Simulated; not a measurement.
# Ir: stress in a strained cell

Ir is deformed so: equal xx and yy strain of -2 %. What stress and forces result, by LAPW, PAW and all-electron datasets made for the crystal?

Computed with an electronic-structure code (DFT PBEsol, scalar-relativistic, unless a step's input says otherwise).

**1. The system as given**

The structure is cubic, space group Fm-3m (No. 225). Conventional cell: a = 3.839 Å, b = 3.839 Å, c = 3.839 Å, α = 90.00°, β = 90.00°, γ = 90.00°. Ir (site symmetry m-3m) has 12 Ir at 2.71 Å as nearest neighbours.

Coordinates:

```cif
data_structure
_symmetry_space_group_name_H-M 'Fm-3m'
_symmetry_Int_Tables_number 225
_cell_length_a 3.8394
_cell_length_b 3.8394
_cell_length_c 3.8394
_cell_angle_alpha 90.000
_cell_angle_beta 90.000
_cell_angle_gamma 90.000
_cell_volume 56.60
loop_
_atom_site_label
_atom_site_type_symbol
_atom_site_symmetry_multiplicity
_atom_site_Wyckoff_symbol
_atom_site_fract_x
_atom_site_fract_y
_atom_site_fract_z
_atom_site_occupancy
Ir1 Ir 4 a 0.00000 0.00000 0.00000 1
```

The file gives the conventional cell by its symmetry; the runs use the cell typed in the input.

**2. The deformed structure**

Space group Fm-3m before, I4/mmm after.

**3. Full-potential LAPW**

The input, input.yaml:

```yaml
crystal:
  lattice:
    - [0.0, 1.881306, 1.9197]
    - [1.881306, 0.0, 1.9197]
    - [1.881306, 1.881306, 0.0]
  atoms:
    - { symbol: Ir, position: [0.0, 0.0, 0.0] }
kpoints:
  mp_grid: { grid: [15, 15, 15] }
  band_path:
    path:
      - [0.0, 0.0, 0.0]
      - [0.0, 0.5, 0.5]
      - [0.25, 0.75, 0.5]
      - [0.0, 0.5, 0.0]
      - [0.0, 0.0, 0.0]
      - [0.5, 0.5, 0.0]
      - [0.37005, 0.62995, 0.0]
      - [-0.37005, 0.37005, 0.0]
      - [0.0, 0.0, 0.0]
    npoints: 5
scf:
  occupations: { method: fermi_dirac, width: 0.05 }
hamiltonian:
  xc: pbesol
  pseudopotentials: { kind: all_electron, lapw: { basis_error: 0.0005 } }
output:
  forces: true
  stress: true
  eigenvalues: true
```

Started as:

```sh
$ dft run input.yaml --threads 1 --pin off --max-ram 3072MiB --backend cpu --events-out ev --progress --plain --runs-dir out
```

What it wrote, cut to the lines that bear on the results:

```text
LAPW: plane waves up to 9.164 Å⁻¹, error target 5.0e-4 eV per atom; small_component_spin mean_spin; Ir in spheres of 1.330 Å, 41 of its electrons in bands, Dirac shells []
[...]
Pseudopotentials: kind: all_electron
Pseudopotential: Ir, LAPW, valence charge 41, Koelling and Harmon's equation, gaussian nucleus
Functional definition: PBEsol
[...]
Crystal: 1 atoms, lattice volume = 13.589 Å³
Basis set: ecut = 319.9323272091815 eV, 169 PW (Γ), exchange–correlation at level 2
Bands: 25, of which v1, the nominal top of the filled ones, is band 21 counted from 1 (20 counted from 0)
Symmetry: 16 space group operations
Space group: I4/mmm (ITA 139), of the structure as read, at distance tolerance 2.4e-5 Å
k-points: 288 of 3375
[...]
SCF iter   1: F=—  HF=-484889.798510 eV  |F-HF|=—  |Δ(HF+E_count)|=         —  Δρ=1.96e-2  dr2=2.04e-2  ethr=4.92e-5  ⟨swp⟩=3.1  Hψ=46769  notcnv=0
[...]
the basis was enlarged: its passes take 1022.2 KiB over the memory plan, 1 of 1 planned eigensolver slots
[...]
SCF iter   8: F=-484889.711805 eV  HF=-484889.711805 eV  |F-HF|=1.13e-8  |Δ(HF+E_count)|=   5.69e-8  Δρ=1.22e-5  dr2=1.65e-8  ethr=6.70e-10  ⟨swp⟩=2.0  Hψ=20757  notcnv=0
[...]
NSCF: frozen V_eff on 41 k-points
SCF converged after 8 iterations
Free energy (F): -484889.711805 eV
[...]
E sigma→0 (E₀):  -484889.708058 eV
Entropy (-TS):   -0.007493 eV (-7.493 meV/atom)
Fermi energy:    33.471058 eV
[...]
--- Forces (eV/Å), atoms counted from 1 ---
  atom   1  Ir    -0.00000000     0.00000000    -0.00000000
[...]
--- Stress (GPa, compression-positive) ---
       16.929916       0.000000       0.000000
        0.000000      16.929916       0.000000
        0.000000       0.000000       7.996503
  P = ⅓ Tr σ = 13.9521 GPa (139.521 kbar)
--- Band table (eV; the first three rows and the last of 288) ---
  k-point 0: bands = ["-252.0270", "-252.0270", "-252.0259", "-251.9874", "-251.9831", "-59.6160", "-23.9356", "-23.8930", "-23.8930", "-23.8917", "-23.8808", "-23.8769", "-23.8769", "-16.0310", "-16.0100", "-16.0100", "21.8058", "29.0792", "29.3615", "29.3615", "31.9624", "32.3444", [...]
[...]
```

Wall time 45 s (1 thread of Arm Neoverse V1, shared host); peak memory 0.57 GiB.

Result: pressure 13.95 GPa; no gap.

**4. PAW with frozen cores**

The input, input.yaml:

```yaml
crystal:
  lattice:
    - [0.0, 1.881306, 1.9197]
    - [1.881306, 0.0, 1.9197]
    - [1.881306, 1.881306, 0.0]
  atoms:
    - { symbol: Ir, position: [0.0, 0.0, 0.0] }
kpoints:
  mp_grid: { grid: [15, 15, 15] }
scf:
  occupations: { method: fermi_dirac, width: 0.05 }
hamiltonian:
  xc: pbesol
  pseudopotentials: { kind: paw }
output:
  forces: true
  stress: true
  eigenvalues: true
  efg: { contact_densities: true }
```

Started as:

```sh
$ dft run input.yaml --threads 1 --pin off --max-ram 3072MiB --backend cpu --events-out ev --progress --plain --runs-dir out
```

What it wrote, cut to the lines that bear on the results:

```text
Ir: output.efg is read without spin–orbit coupling, which moves field gradients at and beside such atoms by some per cent and up to a factor of two; PAW files take it under magnetization.noncollinear and magnetization.spin_orbit
[...]
Pseudopotentials: kind: paw
Pseudopotential: Ir, paw, valence charge 17, recommended cutoff 420 eV (normal)
Functional definition: PBEsol
[...]
Crystal: 1 atoms, lattice volume = 13.589 Å³
Basis set: ecut = 420 eV, 267 PW (Γ), exchange–correlation on 36×36×36 points (8 copies of the dense FFT grid, shifted against one another)
Bands: 13, of which v1, the nominal top of the filled ones, is band 9 counted from 1 (8 counted from 0)
Symmetry: 16 space group operations
Space group: I4/mmm (ITA 139), of the structure as read, at distance tolerance 2.4e-5 Å
k-points: 288 of 3375
[...]
SCF converged after 6 iterations
Free energy (F): -11799.020138 eV
[...]
E sigma→0 (E₀):  -11799.016393 eV
Entropy (-TS):   -0.007492 eV (-7.492 meV/atom)
Fermi energy:    27.041506 eV
[...]
--- Forces (eV/Å), atoms counted from 1 ---
  atom   1  Ir     0.00000000     0.00000000    -0.00000000
[...]
--- Stress (GPa, compression-positive) ---
       16.996569       0.000000       0.000000
        0.000000      16.996569       0.000000
        0.000000       0.000000       8.059777
  P = ⅓ Tr σ = 14.0176 GPa (140.176 kbar)
--- PAW observables at the nuclei: V_zz in 10²¹ V/m², potentials from the cell's mean, atoms counted from 1 ---
  atom   1  Ir V_zz =    +1.486064   η = 0.0000   by run symmetry: allowed
            electrostatic potential = -15799.791864 V   contact ρ = 11152118.980349 e/Å³
--- Band table (eV; the first three rows and the last of 288) ---
  k-point 0: bands = ["-66.0373", "-22.4573", "-22.4359", "-22.4359", "15.3693", "22.6459", "22.9282", "22.9282", "25.5313", "25.9137", "40.4297", "45.7072", "46.3785"]
[...]
```

It took 4.6 s on 1 thread of Arm Neoverse V1, shared host; peak memory 0.36 GiB.

Read from it: pressure 14.02 GPa; no gap; Vzz Ir 1.49 (η = 0.00) (10²¹ V/m²).

**5. All-electron PAW on datasets made for the crystal**

Edit input.yaml of step 4 so:

```diff
@@ -13,3 +13,3 @@
   xc: pbesol
-  pseudopotentials: { kind: paw }
+  pseudopotentials: { kind: all_electron, datasets: crystal }
 output:
```

Started as:

```sh
$ dft run input.yaml --threads 1 --pin off --max-ram 3072MiB --backend cpu --events-out ev --progress --plain --runs-dir out
```

What it wrote, cut to the lines that bear on the results:

```text
[...]
Ir: output.efg is read without spin–orbit coupling, which moves field gradients at and beside such atoms by some per cent and up to a factor of two; PAW files take it under magnetization.noncollinear and magnetization.spin_orbit
[...]
Pseudopotentials: kind: all_electron
Pseudopotential: Ir, paw, valence charge 31, recommended cutoff 320 eV (normal), Koelling and Harmon's equation, gaussian nucleus
Functional definition: PBEsol
[...]
Crystal: 1 atoms, lattice volume = 13.589 Å³
Basis set: ecut = 320 eV, 169 PW (Γ), exchange–correlation on 32×32×32 points (8 copies of the dense FFT grid, shifted against one another)
Bands: 9, of which v1, the nominal top of the filled ones, is band 5 counted from 1 (4 counted from 0)
Symmetry: 16 space group operations
Space group: I4/mmm (ITA 139), of the structure as read, at distance tolerance 2.4e-5 Å
k-points: 288 of 3375
[...]
Fermi energy:    33.471055 eV
[...]
  The terms above E_closure are by the made datasets' own strengths, without shells solved beside the bands.
--- Forces (eV/Å), atoms counted from 1 ---
  atom   1  Ir     0.00000000    -0.00000000     0.00000000
[...]
--- Stress (GPa, compression-positive) ---
       16.929671       0.000000       0.000000
        0.000000      16.929671       0.000000
        0.000000       0.000000       7.996698
  P = ⅓ Tr σ = 13.9520 GPa (139.520 kbar)
  It holds what live shells' own plane waves past their cutoff add
--- PAW observables at the nuclei: V_zz in 10²¹ V/m², potentials from the cell's mean, atoms counted from 1 ---
  atom   1  Ir V_zz =    +1.476048   η = 0.0000   by run symmetry: allowed
            electrostatic potential = -15796.778018 V   contact ρ = 11145752.520538 e/Å³
--- Band table (eV; the first three rows and the last of 288) ---
  k-point 0: bands = ["21.8058", "29.0792", "29.3615", "29.3615", "31.9624", "32.3443", "46.8561"]
[...]
```

Run time: 15 s. Hardware: 1 thread of Arm Neoverse V1, shared host; peak memory 0.5 GiB.

In short: pressure 13.95 GPa; no gap; Vzz Ir 1.48 (η = 0.00) (10²¹ V/m²).

**6. Stress and forces compared**

Stress (GPa, compression positive):

| method | xx | yy | zz | yz | xz | xy |
| --- | --- | --- | --- | --- | --- | --- |
| LAPW | 16.93 | 16.93 | 8.00 | 0.00 | 0.00 | 0.00 |
| PAW | 17.00 | 17.00 | 8.06 | 0.00 | 0.00 | 0.00 |
| crystal datasets | 16.93 | 16.93 | 8.00 | 0.00 | 0.00 | 0.00 |

```
          method  pressure (GPa)  Vzz Ir (10²¹ V/m²)  SCF cycles, all passes
            LAPW           13.95                   –                       8
             PAW           14.02                1.49                       6
crystal datasets           13.95                1.48                       7
```

**7. What came out**

| quantity | value |
| --- | --- |
| pressure | LAPW 13.95, PAW 14.02, crystal datasets 13.95 GPa |
| largest shear or deviatoric stress (LAPW) | 5.96 GPa |

What this shows: The largest part of the stress beyond the pressure is 5.96 GPa in size, in the zz component. No run of the undeformed cell stands beside it, so the pressure holds what the given cell had before the change. PAW: stress within 0.07 GPa of LAPW. Crystal datasets: stress within 0.01 GPa of LAPW. Spin-orbit coupling is left out, though the cell holds Ir; in elements this heavy it can shift bands and gaps by tenths of an eV.
